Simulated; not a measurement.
# GeN2H+ (singlet): one geometry, many settings

Aim: run GeN2H+ (singlet) at one geometry under a spread of methods and options, and see what each costs and gives.

The runs use an electronic-structure code, Gaussian basis; the settings change from run to run.

17 further runs of the same task are left out: 9 that didn't finish, 8 set aside as unsound or not needed.

### 1 What is computed

The geometry is a PBE0/def2-TZVP stationary point (not a proven minimum) of the parent state, kept for this charge and spin. No spin-orbit coupling is included. The filled d shell of Ge may be among the frozen orbitals whatever the setting's name suggests; the logs give the count.

4 atoms, charge 1, spin multiplicity 1.

Atoms are counted from 1 here; the program's logs count them from 0.

Bond lengths: Ge1–N2 2.064 Å, Ge1–H4 1.592 Å, N2–N3 1.103 Å. Angles: N2–Ge1–H4 83.3°, Ge1–N2–N3 171.9°.

### 2 MP2 on UHF/cc-pVDZ

Input file in.yaml:

```yaml
crystal:
  periodic: [false, false, false]
  atoms:
    - {symbol: Ge, position_ang: [0.000000, -0.031412, 0.720207]}
    - {symbol: N, position_ang: [0.000000, 0.075260, -1.340574]}
    - {symbol: N, position_ang: [0.000000, -0.024411, -2.438823]}
    - {symbol: H, position_ang: [0.000000, 1.557202, 0.616174]}
basis:
  gaussian: {orbitals: cc-pVDZ, fitting: {mean_field: def2-universal-jkfit}}
total_charge: 1
magnetization: {spin_polarized: true, initial_magnetization: 0}
correlation: {method: mp2, electrons: outside_noble_gas}
```

Started as:

```sh
dft run in.yaml --threads 1 --pin off --events-out ev --progress --plain --max-ram 2393MiB
```

Log:

```text
Functional definition: HF
  name "HF"
  cite "Fock, Z. Phys. 61, 126 (1930) doi:10.1007/BF01340294"
  parent pbe
  exchange = exact_x
  correlation = 0
438 factors; integrals over basis functions are off by at most 4.1e-1 eV
mean field evaluation 1: about -59441.1043 eV, gradient 2.1e1 eV
mean field evaluation 2: about -59444.1148 eV, gradient 9.5e0 eV
mean field evaluation 4: about -59444.6603 eV, gradient 1.1e0 eV
mean field evaluation 8: about -59444.6681 eV, gradient 2.0e-6 eV
mean field evaluation 16: about -59444.5420 eV, gradient 1.1e0 eV
mean field -59444.66812894 eV, -2184.5512606951 hartree, gradient 2.0e-6 eV, S^2 0.000000; 4 other end points of the search recorded, 0 dependent functions left out
16 core orbitals not correlated: weight in the atoms' cores, before any rotation towards them, 0.999 or more for the frozen orbitals, at most 0.001 for the correlated occupied ones
reference -59444.66812894 eV, -2184.5512606951 hartree; 7, 7 occupied and 37, 37 virtual orbitals, 438 factors
second order -10.20575528 eV of doubles, -0.00000000 eV of singles
Total energy: -59454.87388421 eV, -2184.9263152839 hartree
```

It took 2 s on 1 thread of Arm Neoverse V1, shared host.

From the report: ⟨S²⟩ of the determinant 0.000 (pure singlet: 0.00).

### 3 CISD/cc-pVDZ

Input file in.yaml:

```yaml
crystal:
  periodic: [false, false, false]
  atoms:
    - {symbol: Ge, position_ang: [0.000000, -0.031412, 0.720207]}
    - {symbol: N, position_ang: [0.000000, 0.075260, -1.340574]}
    - {symbol: N, position_ang: [0.000000, -0.024411, -2.438823]}
    - {symbol: H, position_ang: [0.000000, 1.557202, 0.616174]}
basis:
  gaussian: {orbitals: cc-pVDZ, point_charges: [{charge: 0.50, position_ang: [3.092, -0.152, 0.675]}]}
total_charge: 1
correlation: {active_space: {ras: {orbitals: [7, 0, 37], electrons: 14, max_holes: 2, max_particles: 2}, fixed_orbitals: true}}
```

The command is unchanged.

Log:

```text
Functional definition: HF
  name "HF"
  cite "Fock, Z. Phys. 61, 126 (1930) doi:10.1007/BF01340294"
  parent pbe
  exchange = exact_x
  correlation = 0
646 factors; integrals over basis functions are off by at most 1.1e-3 eV
mean field evaluation 1: about -59439.3989 eV, gradient 2.7e1 eV
mean field evaluation 2: about -59439.5249 eV, gradient 2.7e1 eV
mean field evaluation 4: about -59442.3991 eV, gradient 2.3e0 eV
mean field evaluation 8: about -59442.4458 eV, gradient 9.4e-2 eV
mean field -59442.44592048 eV, -2184.4695960406 hartree, gradient 1.6e-6 eV, S^2 0.000000; 0 other end points of the search recorded, 0 dependent functions left out
reference -59442.44592048 eV, -2184.4695960406 hartree; 23, 23 occupied and 37, 37 virtual orbitals, 646 factors
state -59452.02116877 eV, -2184.8214799250 hartree
Total energy: -59452.02116877 eV, -2184.8214799250 hartree
```

It took 2.4 s on 1 thread of Arm Neoverse V1, shared host.

From the report: 95,572 determinants.

### 4 CCSD on RHF/STO-3G

Input file in.yaml:

```yaml
crystal:
  periodic: [false, false, false]
  atoms:
    - {symbol: Ge, position_ang: [0.000000, -0.031412, 0.720207]}
    - {symbol: N, position_ang: [0.000000, 0.075260, -1.340574]}
    - {symbol: N, position_ang: [0.000000, -0.024411, -2.438823]}
    - {symbol: H, position_ang: [0.000000, 1.557202, 0.616174]}
basis:
  gaussian: {orbitals: STO-3G}
total_charge: 1
magnetization: {spin_polarized: false}
correlation: {method: ccsd, electrons: outside_noble_gas}
output: {forces: true}
```

Same command.

Log, cut to the lines that bear on the results:

```text
Functional definition: HF
  name "HF"
  cite "Fock, Z. Phys. 61, 126 (1930) doi:10.1007/BF01340294"
  parent pbe
[...]
326 factors; integrals over basis functions are off by at most 3.1e-5 eV
[...]
mean field -58765.21784742 eV, -2159.5819233973 hartree, gradient 9.4e-7 eV, S^2 0.000000; 0 other end points of the search recorded, 0 dependent functions left out; unrestricted orbitals would lower it
16 core orbitals not correlated, not the lowest: weight in the atoms' cores, before any rotation towards them, 0.958 or more for the frozen orbitals, at most 0.030 for the correlated occupied ones
reference -58765.21784742 eV, -2159.5819233973 hartree; 7, 7 occupied and 6, 6 virtual orbitals, 326 factors
second order -5.11678473 eV of doubles, -0.00000000 eV of singles
cycle   1  -5.11455470 eV  change    2.2e-3 eV  update   8.0e-2
[...]
cycle  10  -5.49735350 eV  change    1.2e-5 eV  update   3.9e-6
[...]
Total energy: -58770.71520091 eV, -2159.7839474120 hartree
Atom 0 at     0.000000    -0.031412     0.720207 Å, force     0.000000     1.254864     0.548621 eV/Å
Atom 1 at     0.000000     0.075260    -1.340574 Å, force    -0.000000     1.109308    13.801318 eV/Å
Atom 2 at     0.000000    -0.024411    -2.438823 Å, force     0.000000    -1.215201   -14.539998 eV/Å
Atom 3 at     0.000000     1.557202     0.616174 Å, force     0.000000    -1.148971     0.190058 eV/Å
Dipole moment:    -0.000000     0.099875    -0.021452 e Å
```

Wall time 0.48 s (1 thread of Arm Neoverse V1, shared host).

From the report: correlation -5.4974 eV; T1 0.009; largest double amplitude 0.11.

### 5 CCSD(T)/cc-pVDZ

in.yaml, as its differences from that of step 4:

```diff
@@ -8,6 +8,7 @@
 basis:
-  gaussian: {orbitals: STO-3G}
+  gaussian: {orbitals: cc-pVDZ}
 total_charge: 1
 magnetization: {spin_polarized: false}
-correlation: {method: ccsd, electrons: outside_noble_gas}
+hamiltonian: {xc: {name: PBE0}}
+correlation: {method: ccsd_t, electrons: outside_noble_gas, diis_vectors: 4}
 output: {forces: true}
```

Launched as before.

Log, cut to the lines that bear on the results:

```text
Functional definition: PBE0
  name "PBE0"
  cite "Adamo & Barone, J. Chem. Phys. 110, 6158 (1999) doi:10.1063/1.478522"
  cite "Perdew, Burke & Ernzerhof, Phys. Rev. Lett. 77, 3865 (1996) doi:10.1103/PhysRevLett.77.3865"
  parent pbe
[...]
646 factors; integrals over basis functions are off by at most 1.1e-3 eV
[...]
mean field -59494.40172403 eV, -2186.3789366044 hartree, gradient 6.2e-6 eV, S^2 0.000000; 2 other end points of the search recorded, 0 dependent functions left out
16 core orbitals not correlated: weight in the atoms' cores, before any rotation towards them, 0.999 or more for the frozen orbitals, at most 0.000 for the correlated occupied ones
reference -59444.14601406 eV, -2184.5320733275 hartree; 7, 7 occupied and 37, 37 virtual orbitals, 646 factors
second order -10.67323881 eV of doubles, -0.29558706 eV of singles
cycle   1  -10.45787360 eV  change    5.0e-1 eV  update   1.1e-1
[...]
cycle  12  -11.08261238 eV  change   -6.4e-6 eV  update   1.9e-6
perturbative correction -0.44895718 eV, -0.0164988720 hartree
[...]
Total energy: -59455.67758362 eV, -2184.9558506924 hartree
Atom 0 at     0.000000    -0.031412     0.720207 Å, force     0.000000     0.094264     1.717486 eV/Å
Atom 1 at     0.000000     0.075260    -1.340574 Å, force    -0.000000     0.215012     0.717737 eV/Å
Atom 2 at     0.000000    -0.024411    -2.438823 Å, force     0.000000    -0.190673    -2.506083 eV/Å
Atom 3 at     0.000000     1.557202     0.616174 Å, force    -0.000000    -0.118603     0.070861 eV/Å
Dipole moment:    -0.000000     0.041484    -0.022478 e Å
```

It took 7 s on 1 thread of Arm Neoverse V1, shared host.

From the report: correlation -11.5316 eV; T1 0.016; largest double amplitude 0.09. The orbitals are Kohn-Sham ones, so correlation energy and T1 don't compare with those on Hartree-Fock orbitals.

### 6 CISD/cc-pVDZ

in.yaml, as its differences from that of step 5:

```diff
@@ -10,5 +10,2 @@
 total_charge: 1
-magnetization: {spin_polarized: false}
-hamiltonian: {xc: {name: PBE0}}
-correlation: {method: ccsd_t, electrons: outside_noble_gas, diis_vectors: 4}
-output: {forces: true}
+correlation: {active_space: {ras: {orbitals: [12, 0, 37], electrons: 24, max_holes: 2, max_particles: 2}, fixed_orbitals: true}}
```

Launched as before.

Log:

```text
Functional definition: HF
  name "HF"
  cite "Fock, Z. Phys. 61, 126 (1930) doi:10.1007/BF01340294"
  parent pbe
  exchange = exact_x
  correlation = 0
646 factors; integrals over basis functions are off by at most 1.1e-3 eV
mean field evaluation 1: about -59441.0314 eV, gradient 2.9e1 eV
mean field evaluation 2: about -59441.1641 eV, gradient 2.9e1 eV
mean field evaluation 4: about -59444.6086 eV, gradient 2.7e0 eV
mean field evaluation 8: about -59444.6713 eV, gradient 1.2e-1 eV
mean field -59444.67141375 eV, -2184.5513814097 hartree, gradient 2.3e-6 eV, S^2 0.000000; 0 other end points of the search recorded, 0 dependent functions left out
reference -59444.67141375 eV, -2184.5513814097 hartree; 23, 23 occupied and 37, 37 virtual orbitals, 646 factors
state -59454.61756294 eV, -2184.9168956507 hartree
Total energy: -59454.61756294 eV, -2184.9168956507 hartree
```

Run time: 8 s. Hardware: 1 thread of Arm Neoverse V1, shared host.

From the report: 146,881 determinants.

### 7 CCSD on RHF/def2-mTZVP

in.yaml, as its differences from that of step 6:

```diff
@@ -8,4 +8,7 @@
 basis:
-  gaussian: {orbitals: cc-pVDZ}
+  gaussian: {orbitals: def2-mTZVP}
 total_charge: 1
-correlation: {active_space: {ras: {orbitals: [12, 0, 37], electrons: 24, max_holes: 2, max_particles: 2}, fixed_orbitals: true}}
+magnetization: {spin_polarized: false}
+correlation: {method: ccsd, electrons: outside_noble_gas}
+scf: {omitted_lower_state_checks: [cluster_reference]}
+output: {forces: true}
```

The command is unchanged.

Log, cut to the lines that bear on the results:

```text
Functional definition: HF
  name "HF"
  cite "Fock, Z. Phys. 61, 126 (1930) doi:10.1007/BF01340294"
  parent pbe
[...]
683 factors; integrals over basis functions are off by at most 6.7e-4 eV
[...]
mean field -59446.02327281 eV, -2184.6010613140 hartree, gradient 2.1e-6 eV, S^2 0.000000; 0 other end points of the search recorded, 0 dependent functions left out
16 core orbitals not correlated: weight in the atoms' cores, before any rotation towards them, 0.999 or more for the frozen orbitals, at most 0.001 for the correlated occupied ones
reference -59446.02327281 eV, -2184.6010613140 hartree; 7, 7 occupied and 54, 54 virtual orbitals, 683 factors
second order -10.55805236 eV of doubles, -0.00000000 eV of singles
cycle   1  -10.36508731 eV  change    1.9e-1 eV  update   1.0e-1
[...]
cycle  11  -10.99372668 eV  change   -5.0e-6 eV  update   3.1e-6
[...]
Total energy: -59457.01699949 eV, -2185.0050733176 hartree
Atom 0 at     0.000000    -0.031412     0.720207 Å, force     0.000000    -0.002570     1.523445 eV/Å
Atom 1 at     0.000000     0.075260    -1.340574 Å, force     0.000000     0.053460    -1.026527 eV/Å
Atom 2 at     0.000000    -0.024411    -2.438823 Å, force    -0.000000    -0.031425    -0.562743 eV/Å
Atom 3 at     0.000000     1.557202     0.616174 Å, force    -0.000000    -0.019466     0.065826 eV/Å
Dipole moment:    -0.000000     0.061539     0.000584 e Å
Checks for a lower state left out: cluster_reference
```

It took 4.7 s on 1 thread of Arm Neoverse V1, shared host.

From the report: correlation -10.9937 eV; T1 0.015; largest double amplitude 0.09.

### 8 BCCD/STO-3G

Input file in.yaml:

```yaml
crystal:
  periodic: [false, false, false]
  atoms:
    - {symbol: Ge, position_ang: [0.000000, -0.031412, 0.720207]}
    - {symbol: N, position_ang: [0.000000, 0.075260, -1.340574]}
    - {symbol: N, position_ang: [0.000000, -0.024411, -2.438823]}
    - {symbol: H, position_ang: [0.000000, 1.557202, 0.616174]}
basis:
  gaussian: {orbitals: STO-3G}
total_charge: 1
magnetization: {spin_polarized: true, initial_magnetization: 0}
hamiltonian: {xc: {name: B3LYP}}
correlation: {method: bccd, electrons: outside_noble_gas}
```

Launched as before.

Log, cut to the lines that bear on the results:

```text
Functional definition: B3LYP
  name "B3LYP"
  cite "Stephens, Devlin, Chabalowski & Frisch, J. Phys. Chem. 98, 11623 (1994) doi:10.1021/j100096a001"
  cite "Becke, Phys. Rev. A 38, 3098 (1988) doi:10.1103/PhysRevA.38.3098"
  cite "Lee, Yang & Parr, Phys. Rev. B 37, 785 (1988) doi:10.1103/PhysRevB.37.785"
  cite "Vosko, Wilk & Nusair, Can. J. Phys. 58, 1200 (1980) doi:10.1139/p80-159"
[...]
326 factors; integrals over basis functions are off by at most 3.1e-5 eV
[...]
mean field -58813.85745195 eV, -2161.3693958948 hartree, gradient 9.1e-7 eV, S^2 0.000000; 4 other end points of the search recorded, 0 dependent functions left out
16 core orbitals not correlated, not the lowest: weight in the atoms' cores, before any rotation towards them, 0.943 or more for the frozen orbitals, at most 0.057 for the correlated occupied ones
reference -58764.52883000 eV, -2159.5566024742 hartree; 7, 7 occupied and 6, 6 virtual orbitals, 326 factors
second order -5.22189774 eV of doubles, -0.15342919 eV of singles
cycle   1  -5.31438847 eV  change    5.9e-2 eV  update   8.4e-2
[...]
cycle  11  -5.68922766 eV  change    4.8e-6 eV  update   3.1e-6
Total energy: -58770.21805766 eV, -2159.7656777346 hartree
```

Wall time 5.5 s (1 thread of Arm Neoverse V1, shared host).

From the report: ⟨S²⟩ of the determinant 0.000 (pure singlet: 0.00); correlation -5.6892 eV; largest double amplitude 0.12.

### 9 CCSD(T) on UHF/cc-pVDZ

in.yaml, as its differences from that of step 8:

```diff
@@ -8,6 +8,6 @@
 basis:
-  gaussian: {orbitals: STO-3G}
+  gaussian: {orbitals: cc-pVDZ}
 total_charge: 1
 magnetization: {spin_polarized: true, initial_magnetization: 0}
-hamiltonian: {xc: {name: B3LYP}}
-correlation: {method: bccd, electrons: outside_noble_gas}
+correlation: {method: ccsd_t, electrons: outside_noble_gas, diis_vectors: 1}
+accuracy: high
```

Same command.

Log, cut to the lines that bear on the results:

```text
Functional definition: HF
  name "HF"
  cite "Fock, Z. Phys. 61, 126 (1930) doi:10.1007/BF01340294"
  parent pbe
[...]
1238 factors; integrals over basis functions are off by at most 4.4e-9 eV
[...]
mean field -59444.67153552 eV, -2184.5513858849 hartree, gradient 1.6e-8 eV, S^2 0.000000; 6 other end points of the search recorded, 0 dependent functions left out
determinant -59444.67153552 eV, -2184.5513858849 hartree, with singles and doubles -59455.41609360 eV, -2184.9462411112 hartree
determinant -59442.59947890 eV, -2184.4752392086 hartree, with singles and doubles -59452.95183243 eV, -2184.8556811835 hartree
16 core orbitals not correlated: weight in the atoms' cores, before any rotation towards them, 0.999 or more for the frozen orbitals, at most 0.001 for the correlated occupied ones
reference -59444.67153552 eV, -2184.5513858849 hartree; 7, 7 occupied and 37, 37 virtual orbitals, 1238 factors
second order -10.20782794 eV of doubles, -0.00000000 eV of singles
cycle   1  -10.74427804 eV  change    2.8e-4 eV  update   5.0e-4
[...]
cycle  26  -10.74437134 eV  change    1.1e-9 eV  update  8.4e-10
perturbative correction -0.41140590 eV, -0.0151188879 hartree
Total energy: -59455.82731276 eV, -2184.9613531366 hartree
```

It took 11 s on 1 thread of Arm Neoverse V1, shared host.

From the report: ⟨S²⟩ of the determinant 0.000 (pure singlet: 0.00); correlation -11.1558 eV; T1 0.014; largest double amplitude 0.09.

### 10 CCSD(T) on RHF/STO-3G

in.yaml, as its differences from that of step 9:

```diff
@@ -8,6 +8,6 @@
 basis:
-  gaussian: {orbitals: cc-pVDZ}
+  gaussian: {orbitals: STO-3G}
 total_charge: 1
-magnetization: {spin_polarized: true, initial_magnetization: 0}
-correlation: {method: ccsd_t, electrons: outside_noble_gas, diis_vectors: 1}
-accuracy: high
+magnetization: {spin_polarized: false}
+correlation: {method: ccsd_t, electrons: outside_noble_gas}
+output: {forces: true}
```

Same command.

Log, cut to the lines that bear on the results:

```text
Functional definition: HF
  name "HF"
  cite "Fock, Z. Phys. 61, 126 (1930) doi:10.1007/BF01340294"
  parent pbe
[...]
326 factors; integrals over basis functions are off by at most 3.1e-5 eV
[...]
mean field -58765.21784742 eV, -2159.5819233973 hartree, gradient 9.4e-7 eV, S^2 0.000000; 0 other end points of the search recorded, 0 dependent functions left out; unrestricted orbitals would lower it
16 core orbitals not correlated, not the lowest: weight in the atoms' cores, before any rotation towards them, 0.958 or more for the frozen orbitals, at most 0.030 for the correlated occupied ones
reference -58765.21784742 eV, -2159.5819233973 hartree; 7, 7 occupied and 6, 6 virtual orbitals, 326 factors
second order -5.11678473 eV of doubles, -0.00000000 eV of singles
cycle   1  -5.11455470 eV  change    2.2e-3 eV  update   8.0e-2
[...]
cycle  10  -5.49735350 eV  change    1.2e-5 eV  update   3.9e-6
perturbative correction -0.07424604 eV, -0.0027284916 hartree
[...]
Total energy: -58770.78944695 eV, -2159.7866759036 hartree
Atom 0 at     0.000000    -0.031412     0.720207 Å, force     0.000000     1.245791     0.503676 eV/Å
Atom 1 at     0.000000     0.075260    -1.340574 Å, force    -0.000000     1.136486    14.043836 eV/Å
Atom 2 at     0.000000    -0.024411    -2.438823 Å, force     0.000000    -1.239906   -14.735586 eV/Å
Atom 3 at     0.000000     1.557202     0.616174 Å, force     0.000000    -1.142370     0.188075 eV/Å
Dipole moment:    -0.000000     0.098725    -0.028120 e Å
```

Run time: 0.48 s. Hardware: 1 thread of Arm Neoverse V1, shared host.

From the report: correlation -5.5716 eV; T1 0.009; largest double amplitude 0.11.

### 11 All runs side by side

Where basis and cores are those of an earlier RCCSDT(Q)/cc-pVDZ run (-59455.8929 eV), and the state is the same kind, the miss against it is given.

| level | correlated | functions | energy (eV) | from RCCSDT(Q) (meV) | time |
| --- | --- | --- | --- | --- | --- |
| MP2 on UHF/cc-pVDZ | outside noble gas | 60 | -59454.8739 | 1019.0 | 2 s |
| CISD/cc-pVDZ (beside a point charge) | outside noble gas | 60 | -59452.0212 |  | 2.4 s |
| CCSD on RHF/STO-3G | outside noble gas | 29 | -58770.7152 |  | 0.48 s |
| CCSD(T)/cc-pVDZ (on PBE0 orbitals) | outside noble gas | 60 | -59455.6776 | 215.3 | 7 s |
| CISD/cc-pVDZ | valence | 60 | -59454.6176 |  | 8 s |
| CCSD on RHF/def2-mTZVP | outside noble gas | 77 | -59457.0170 |  | 4.7 s |
| BCCD/STO-3G (on B3LYP orbitals) | outside noble gas | 29 | -58770.2181 |  | 5.5 s |
| CCSD(T) on UHF/cc-pVDZ | outside noble gas | 60 | -59455.8273 | 65.6 | 11 s |
| CCSD(T) on RHF/STO-3G | outside noble gas | 29 | -58770.7894 |  | 0.48 s |

### 12 What came out

| quantity | value |
| --- | --- |
| runs | 9 |
| quickest | CCSD on RHF/STO-3G, 0.48 s |
| slowest | CCSD(T) on UHF/cc-pVDZ, 11 s |

What this shows: Total energies in different bases, with other cores or another treatment of relativity can't be set against each other. CCSD(T) on UHF/cc-pVDZ took 23 times as long as CCSD on RHF/STO-3G; the jobs differ in more than the method. Among the correlated runs with a miss given, it spans +66 to +1019 meV. Cores frozen from Kohn-Sham orbitals shift the total energy.
